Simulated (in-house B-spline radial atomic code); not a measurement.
**Cf³⁵⁺: excited configurations**

How much energy does it take to promote electrons of Cf³⁵⁺ to other shells? Each configuration is solved by itself and compared with the reference.

The numbers are computed with in-house B-spline radial atomic code version 1 (Dirac-Hartree-Fock, average of configuration, Fermi nucleus, basis-set limit), except any that are marked as measured or tabulated.

### Step 1. Starting point

| Quantity | Value |
| --- | --- |
| element | californium (Z = 98) |
| charge | +35 |
| electrons | 63 |
| configuration | [Kr] 4d10 4f14 5s2 5p1 |
| Hamiltonian | Dirac-Coulomb |
| nucleus | Fermi, rms radius 5.843 fm |

The outer shells:

[Kr] 4d10 4f14 5s2 5p1
```
[Kr] core
4d [↑↓][↑↓][↑↓][↑↓][↑↓]
4f [↑↓][↑↓][↑↓][↑↓][↑↓][↑↓][↑↓]
5s [↑↓]
5p [↑ ][  ][  ]
```

The boxes draw the filling by Hund's rule, which heavy ions in jj coupling don't follow; these runs average over all states of the configuration.

Input settings:

```ini
Z = 98
electrons = 63.0
configuration = [Kr] 4d10 4f14 5s2 5p1
hamiltonian = dirac
method = hf
spin_polarised = False
nucleus = fermi
rms_radius = 5.843482606682491
mass_number = 251
atomic_mass = 251.079587171
speed_of_light = 137.035999084
```

The reference is known from an earlier run: -32478.182164 hartree in all. Up to eight levels, counted from the top:

```
orbital  occupation  energy (eV)  <r> (bohr)
  4p3/2           4     -2373.32      0.3184
  4d3/2           4     -2073.18      0.3112
  4d5/2           6     -2009.53      0.3214
  4f5/2           6     -1617.69      0.3014
  4f7/2           8     -1600.13      0.3061
  5s1/2           2     -1381.07      0.5465
  5p1/2    0.333333     -1303.83      0.5550
  5p3/2    0.666667     -1192.70      0.6069
```

### Step 2. Configuration [Kr] 4d10 4f14 5s2 9f1

The settings differ from step 1 so:

```diff
@@ -2,3 +2,3 @@
 electrons = 63.0
-configuration = [Kr] 4d10 4f14 5s2 5p1
+configuration = [Kr] 4d10 4f14 5s2 9f1
 hamiltonian = dirac
```

Main fields of the result record, rounded:

```text
{
  "status": "converged",
  "scf [iteration, energy, orbital gradient]": [
    [1, -32212.1994894, 7.84],
    [2, -32410.6109097, 2.73],
    [3, -32438.4555891, 0.907],
    [4, -32441.6237825, 0.286],
    [5, -32441.9336143, 0.105],
    [6, -32441.9864125, 0.00272],
    [7, -32441.9864339, 0.000123],
    [8, -32441.9864339, 6.69e-06],
    [9, -32441.9864339, 1.02e-07]
  ],
  "energy [hartree]": {"total": -32441.9864339, "kinetic": 41281.1950612, "nuclear": -82405.7276412, "coulomb": 9161.45810078, "exact_exchange": -478.911954649},
  "breit [hartree]": {"gaunt": 52.47002, "retardation": -5.457049, "frequency_dependence": -1.35458},
  "qed [hartree]": {"self_energy": 44.83735, "uehling": -12.38986, "wichmann_kroll": 0.705635},
  "recoil [hartree]": 0.03935367,
  "total_with_corrections [hartree]": -32363.1355641,
  "orbitals [hartree, bohr; first row names the columns]": [
    ["name", "occ", "eps", "<r>"],
    ["1s1/2", 2.0, -5040.6737, 0.0124],
    ["2s1/2", 2.0, -1006.7763, 0.051126],
    ["2p1/2", 2.0, -973.67265, 0.041048],
    ["2p3/2", 4.0, -779.78305, 0.052083],
    ["3s1/2", 2.0, -293.3055, 0.13325],
    ["3p1/2", 2.0, -278.19995, 0.12479],
    ["3p3/2", 4.0, -232.19736, 0.14436],
    ["3d3/2", 4.0, -208.92268, 0.12414],
    ["3d5/2", 6.0, -199.99198, 0.12982],
    ["4s1/2", 2.0, -108.30502, 0.28599],
    ["4p1/2", 2.0, -101.25598, 0.28339],
    ["4p3/2", 4.0, -88.460981, 0.3181],
    ["4d3/2", 4.0, -77.449164, 0.31075],
    ["4d5/2", 6.0, -75.103997, 0.32086],
    ["4f5/2", 6.0, -60.720105, 0.3007],
    ["4f7/2", 8.0, -60.072531, 0.30542],
    ["5s1/2", 2.0, -51.675636, 0.54408],
    ["9f5/2", 0.42857, -8.9963343, 2.8384],
    ["9f7/2", 0.57143, -8.9697414, 2.8474]
  ],
  "sum_r [bohr^k]": {"-1": 841.1214, "1": 16.54503, "2": 13.59289},
  "energy_minus_base [hartree]": 36.1957305,
  "energy_minus_base_with_corrections [hartree]": 36.1357739
}
```

Wall time 1.1 s (1 thread, shared host).

energy_minus_base is the energy less that of the reference run.

### Step 3. Run with [Kr] 4d10 4f13 5s2 5p1 8d1

The settings differ from step 2 so:

```diff
@@ -2,3 +2,3 @@
 electrons = 63.0
-configuration = [Kr] 4d10 4f14 5s2 9f1
+configuration = [Kr] 4d10 4f13 5s2 5p1 8d1
 hamiltonian = dirac
```

Result record:

```text
{
  "status": "converged",
  "scf [iteration, energy, orbital gradient]": [
    [1, -32204.9262517, 8.13],
    [2, -32402.8148297, 2.69],
    [3, -32428.6248347, 0.912],
    [4, -32431.6144789, 0.303],
    [5, -32431.9218873, 0.0989],
    [6, -32431.9699182, 0.00275],
    [7, -32431.969939, 0.000126],
    [8, -32431.969939, 7.35e-06],
    [9, -32431.969939, 1.23e-07]
  ],
  "energy [hartree]": {"total": -32431.969939, "kinetic": 41280.0337612, "nuclear": -82348.8099469, "coulomb": 9111.42520358, "exact_exchange": -474.618956787},
  "breit [hartree]": {"gaunt": 52.52188, "retardation": -5.465899, "frequency_dependence": -1.358397},
  "qed [hartree]": {"self_energy": 44.85295, "uehling": -12.39207, "wichmann_kroll": 0.7057804},
  "recoil [hartree]": 0.03938102,
  "total_with_corrections [hartree]": -32353.0663133,
  "orbitals [hartree, bohr; first row names the columns]": [
    ["name", "occ", "eps", "<r>"],
    ["1s1/2", 2.0, -5041.3168, 0.0124],
    ["2s1/2", 2.0, -1007.6046, 0.05113],
    ["2p1/2", 2.0, -974.46603, 0.041052],
    ["2p3/2", 4.0, -780.62036, 0.052088],
    ["3s1/2", 2.0, -294.28025, 0.13324],
    ["3p1/2", 2.0, -279.16927, 0.12478],
    ["3p3/2", 4.0, -233.16139, 0.14433],
    ["3d3/2", 4.0, -209.86907, 0.12411],
    ["3d5/2", 6.0, -200.94158, 0.12978],
    ["4s1/2", 2.0, -109.01593, 0.2853],
    ["4p1/2", 2.0, -101.96714, 0.28262],
    ["4p3/2", 4.0, -89.082208, 0.31708],
    ["4d3/2", 4.0, -78.050162, 0.30953],
    ["4d5/2", 6.0, -75.682185, 0.31951],
    ["4f5/2", 5.5714, -61.420717, 0.29867],
    ["4f7/2", 7.4286, -60.763734, 0.30329],
    ["5s1/2", 2.0, -52.006146, 0.54172],
    ["5p1/2", 0.33333, -49.150518, 0.54963],
    ["5p3/2", 0.66667, -44.959081, 0.60054],
    ["8d3/2", 0.4, -12.770657, 2.0419],
    ["8d5/2", 0.6, -12.637395, 2.0642]
  ],
  "sum_r [bohr^k]": {"-1": 840.5406, "1": 15.98465, "2": 9.467615},
  "energy_minus_base [hartree]": 46.2122254,
  "energy_minus_base_with_corrections [hartree]": 46.2050247
}
```

Wall time 1.2 s (1 thread, shared host).

### Step 4. Run with [Kr] 4d10 4f13 5s2 5p1 7p1

The settings differ from step 3 so:

```diff
@@ -2,3 +2,3 @@
 electrons = 63.0
-configuration = [Kr] 4d10 4f13 5s2 5p1 8d1
+configuration = [Kr] 4d10 4f13 5s2 5p1 7p1
 hamiltonian = dirac
```

Result record:

```text
{
  "status": "converged",
  "scf [iteration, energy, orbital gradient]": [
    [1, -32211.589531, 8.24],
    [2, -32409.7188478, 2.59],
    [3, -32435.0383506, 0.873],
    [4, -32437.9724257, 0.285],
    [5, -32438.2751215, 0.098],
    [6, -32438.3238258, 0.0191],
    [7, -32438.3240533, 0.0077],
    [8, -32438.3240451, 0.0117],
    [9, -32438.3240518, 0.00461],
    [10, -32438.3240535, 0.00062],
    [11, -32438.3240535, 0.000168],
    [12, -32438.3240535, 2.02e-05],
    [13, -32438.3240535, 4.73e-06],
    [14, -32438.3240535, 3.72e-07]
  ],
  "energy [hartree]": {"total": -32438.3240535, "kinetic": 41287.8435957, "nuclear": -82378.235355, "coulomb": 9126.76662459, "exact_exchange": -474.698918823},
  "breit [hartree]": {"gaunt": 52.53433, "retardation": -5.467735, "frequency_dependence": -1.359187},
  "qed [hartree]": {"self_energy": 44.85516, "uehling": -12.39232, "wichmann_kroll": 0.7057998},
  "recoil [hartree]": 0.03938799,
  "total_with_corrections [hartree]": -32359.4086188,
  "orbitals [hartree, bohr; first row names the columns]": [
    ["name", "occ", "eps", "<r>"],
    ["1s1/2", 2.0, -5041.0272, 0.0124],
    ["2s1/2", 2.0, -1007.3411, 0.05113],
    ["2p1/2", 2.0, -974.19907, 0.041052],
    ["2p3/2", 4.0, -780.35801, 0.052089],
    ["3s1/2", 2.0, -294.02971, 0.13324],
    ["3p1/2", 2.0, -278.91894, 0.12478],
    ["3p3/2", 4.0, -232.91236, 0.14433],
    ["3d3/2", 4.0, -209.61673, 0.12412],
    ["3d5/2", 6.0, -200.68971, 0.12979],
    ["4s1/2", 2.0, -108.7769, 0.28532],
    ["4p1/2", 2.0, -101.72845, 0.28264],
    ["4p3/2", 4.0, -88.845971, 0.31711],
    ["4d3/2", 4.0, -77.810345, 0.30958],
    ["4d5/2", 6.0, -75.443078, 0.31956],
    ["4f5/2", 5.5714, -61.180369, 0.29873],
    ["4f7/2", 7.4286, -60.523645, 0.30335],
    ["5s1/2", 2.0, -51.789211, 0.54185],
    ["5p1/2", 0.33333, -48.305976, 0.54922],
    ["5p3/2", 0.66667, -44.098364, 0.60072],
    ["7p1/2", 0.33333, -20.391294, 1.3517],
    ["7p3/2", 0.66667, -19.350675, 1.429]
  ],
  "sum_r [bohr^k]": {"-1": 840.8409, "1": 15.33441, "2": 6.940215},
  "energy_minus_base [hartree]": 39.8581109,
  "energy_minus_base_with_corrections [hartree]": 39.8627192
}
```

Run time: 1.6 s. Hardware: 1 thread, shared host.

### Step 5. Configuration [Kr] 4d9 4f14 5s2 5p1 7d1

The settings differ from step 4 so:

```diff
@@ -2,3 +2,3 @@
 electrons = 63.0
-configuration = [Kr] 4d10 4f13 5s2 5p1 7p1
+configuration = [Kr] 4d9 4f14 5s2 5p1 7d1
 hamiltonian = dirac
```

Result record:

```text
{
  "status": "converged",
  "scf [iteration, energy, orbital gradient]": [
    [1, -32188.7694639, 8.15],
    [2, -32390.0717738, 2.76],
    [3, -32417.2716895, 0.932],
    [4, -32420.3850419, 0.308],
    [5, -32420.6984022, 0.104],
    [6, -32420.7489995, 0.00366],
    [7, -32420.7490378, 0.000132],
    [8, -32420.7490378, 8.3e-06],
    [9, -32420.7490378, 1.33e-07]
  ],
  "energy [hartree]": {"total": -32420.7490378, "kinetic": 41266.0907347, "nuclear": -82337.0641576, "coulomb": 9123.9643475, "exact_exchange": -473.739962381},
  "breit [hartree]": {"gaunt": 52.45692, "retardation": -5.455705, "frequency_dependence": -1.357878},
  "qed [hartree]": {"self_energy": 44.85139, "uehling": -12.39254, "wichmann_kroll": 0.7058065},
  "recoil [hartree]": 0.03937731,
  "total_with_corrections [hartree]": -32341.9016705,
  "orbitals [hartree, bohr; first row names the columns]": [
    ["name", "occ", "eps", "<r>"],
    ["1s1/2", 2.0, -5041.4426, 0.0124],
    ["2s1/2", 2.0, -1007.6189, 0.051124],
    ["2p1/2", 2.0, -974.51397, 0.041046],
    ["2p3/2", 4.0, -780.62384, 0.052079],
    ["3s1/2", 2.0, -294.0147, 0.13322],
    ["3p1/2", 2.0, -278.92562, 0.12475],
    ["3p3/2", 4.0, -232.89205, 0.14429],
    ["3d3/2", 4.0, -209.63235, 0.12421],
    ["3d5/2", 6.0, -200.69307, 0.1299],
    ["4s1/2", 2.0, -108.70206, 0.28539],
    ["4p1/2", 2.0, -101.62994, 0.28272],
    ["4p3/2", 4.0, -88.764153, 0.31726],
    ["4d3/2", 3.6, -77.846735, 0.30954],
    ["4d5/2", 5.4, -75.485044, 0.3195],
    ["4f5/2", 6.0, -61.100124, 0.29903],
    ["4f7/2", 8.0, -60.445816, 0.30366],
    ["5s1/2", 2.0, -51.811087, 0.54201],
    ["5p1/2", 0.33333, -48.956852, 0.54996],
    ["5p3/2", 0.66667, -44.7708, 0.60091],
    ["7d3/2", 0.4, -17.324717, 1.4882],
    ["7d5/2", 0.6, -17.113456, 1.5074]
  ],
  "sum_r [bohr^k]": {"-1": 840.4208, "1": 15.42284, "2": 7.258448},
  "energy_minus_base [hartree]": 57.4331266,
  "energy_minus_base_with_corrections [hartree]": 57.3696675
}
```

It took 1.3 s on 1 thread, shared host.

### Step 6. [Kr] 4d10 4f14 5s2 8g1

The settings differ from step 5 so:

```diff
@@ -2,3 +2,3 @@
 electrons = 63.0
-configuration = [Kr] 4d9 4f14 5s2 5p1 7d1
+configuration = [Kr] 4d10 4f14 5s2 8g1
 hamiltonian = dirac
```

Result record:

```text
{
  "status": "converged",
  "scf [iteration, energy, orbital gradient]": [
    [1, -32213.437252, 7.84],
    [2, -32413.0848057, 2.68],
    [3, -32440.130314, 0.895],
    [4, -32443.226371, 0.287],
    [5, -32443.5377169, 0.102],
    [6, -32443.5880648, 0.00266],
    [7, -32443.5880842, 0.000125],
    [8, -32443.5880842, 6.69e-06],
    [9, -32443.5880842, 1.15e-07]
  ],
  "energy [hartree]": {"total": -32443.5880842, "kinetic": 41282.7795423, "nuclear": -82415.9902829, "coulomb": 9168.57158589, "exact_exchange": -478.948929462},
  "breit [hartree]": {"gaunt": 52.46897, "retardation": -5.456906, "frequency_dependence": -1.354593},
  "qed [hartree]": {"self_energy": 44.83738, "uehling": -12.38986, "wichmann_kroll": 0.7056351},
  "recoil [hartree]": 0.03935705,
  "total_with_corrections [hartree]": -32364.738103,
  "orbitals [hartree, bohr; first row names the columns]": [
    ["name", "occ", "eps", "<r>"],
    ["1s1/2", 2.0, -5040.5691, 0.0124],
    ["2s1/2", 2.0, -1006.6721, 0.051126],
    ["2p1/2", 2.0, -973.5684, 0.041048],
    ["2p3/2", 4.0, -779.67879, 0.052083],
    ["3s1/2", 2.0, -293.19541, 0.13325],
    ["3p1/2", 2.0, -278.09059, 0.12479],
    ["3p3/2", 4.0, -232.08574, 0.14436],
    ["3d3/2", 4.0, -208.81311, 0.12414],
    ["3d5/2", 6.0, -199.88186, 0.12982],
    ["4s1/2", 2.0, -108.18403, 0.28599],
    ["4p1/2", 2.0, -101.1354, 0.28339],
    ["4p3/2", 4.0, -88.340493, 0.31811],
    ["4d3/2", 4.0, -77.32938, 0.31075],
    ["4d5/2", 6.0, -74.984296, 0.32087],
    ["4f5/2", 6.0, -60.601213, 0.30072],
    ["4f7/2", 8.0, -59.953554, 0.30544],
    ["5s1/2", 2.0, -51.564957, 0.54419],
    ["8g7/2", 0.44444, -10.587916, 2.2597],
    ["8g9/2", 0.55556, -10.578811, 2.2624]
  ],
  "sum_r [bohr^k]": {"-1": 841.2261, "1": 15.96321, "2": 10.31584},
  "energy_minus_base [hartree]": 34.5940802,
  "energy_minus_base_with_corrections [hartree]": 34.533235
}
```

Run time: 1.3 s. Hardware: 1 thread, shared host.

### Step 7. Energies above the reference

| net move | configuration | energy above the reference (eV) | with Breit, QED, recoil (eV) | largest <r> (bohr) |
| --- | --- | --- | --- | --- |
| 5p → 8g | [Kr] 4d10 4f14 5s2 8g1 | 941.35 | 939.70 | 2.26 |
| 5p → 9f | [Kr] 4d10 4f14 5s2 9f1 | 984.94 | 983.30 | 2.85 |
| 4f → 7p | [Kr] 4d10 4f13 5s2 5p1 7p1 | 1084.59 | 1084.72 | 1.43 |
| 4f → 8d | [Kr] 4d10 4f13 5s2 5p1 8d1 | 1257.50 | 1257.30 | 2.06 |
| 4d → 7d | [Kr] 4d9 4f14 5s2 5p1 7d1 | 1562.83 | 1561.11 | 1.51 |

Quantum defects of the promoted electron, δ = n − ζ/√(−2ε) with ζ = 36 and ε its orbital energy in hartree:

| promotion | δ |
| --- | --- |
| 5p → 8g | 0.175 |
| 5p → 9f | 0.506 |
| 4f → 7p | 1.264 |
| 4f → 8d | 0.854 |
| 4d → 7d | 0.862 |

**Reading.** The energies run from 941.35 eV (5p → 8g) to 1562.83 eV (4d → 7d). Two partly filled shells share a symmetry and can mix in the average, which may lower the energy, for: 4f → 7p; 4d → 7d. These are averages over configurations, without correlation, not spectroscopic levels.
